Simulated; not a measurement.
# LaBi2ClO4: the effect of target pressure

LaBi2ClO4:

```
Bi La Cl O
1.0
     3.98890    0.00000    0.00000
     0.00000    3.98890    0.00000
     0.00000    0.00000    9.33319
Bi La Cl O
2 1 1 4
Direct
  0.50000 0.50000 0.72162
  0.50000 0.50000 0.27838
  0.00000 0.00000 0.00000
  0.00000 0.00000 0.50000
  0.50000 0.00000 0.83834
  0.50000 0.00000 0.16166
  0.00000 0.50000 0.83834
  0.00000 0.50000 0.16166
```

The cell is a database's computed one.

Alike in all runs:

| Item | Value |
| --- | --- |
| Program | unnamed code |
| Task | relaxation of cell and atoms |
| Functional | PBEsol |
| Potentials or basis | built-in PAW |
| Cutoff | 420 eV (not typed: the program's choice for these potentials) |
| k mesh | 7 × 7 × 3 |
| Occupations | fermi-dirac, width 0.05 eV |
| Spin | no spin polarisation |

Each run relaxes the cell or the atoms first.

Q: One run gave: relaxed volume 16.95 Å³/atom; gap on the mesh 1.18 eV. Which target pressure did it use?
A. 20 GPa
B. 30 GPa
C. 10 GPa
D. 2 GPa
E. 5 GPa

A: D.

```csv
target pressure,relaxed volume (Å³/atom),gap on the mesh (eV)
0 GPa,17.42,1.21
2 GPa,16.95,1.18
5 GPa,16.39,1.11
10 GPa,15.69,1.04
20 GPa,14.71,1.02
30 GPa,14.00,1.04
```

Caveats: odd divisions of the mesh miss points on the zone boundary, where band edges often lie, so the gap on the mesh can be too wide; the plane-wave basis is chosen anew once the cell has moved, so the energies of steps on either side of that aren't comparable; spin-orbit coupling is left out, which as a rule narrows the gap of such compounds by several tenths of an eV; the PAW data sets come from PBE, with cores solved anew for the run's functional, which leaves a small shift of forces and pressure; the volume moved by over 15 % (some runs).

A k mesh can miss the band edges.

Time and hardware: 6 timed runs behind this (PBEsol cell relaxation; inputs of 8 atoms) took 24 to 29 s of wall time each (median 27 s), on 4 threads of Arm Neoverse V1. Launch command: `dft run input.yaml --threads 4 --pin off --max-ram 11264MiB --backend cpu --events-out ev --progress --plain --runs-dir out`. The hosts were shared with other jobs. The program was a development build.
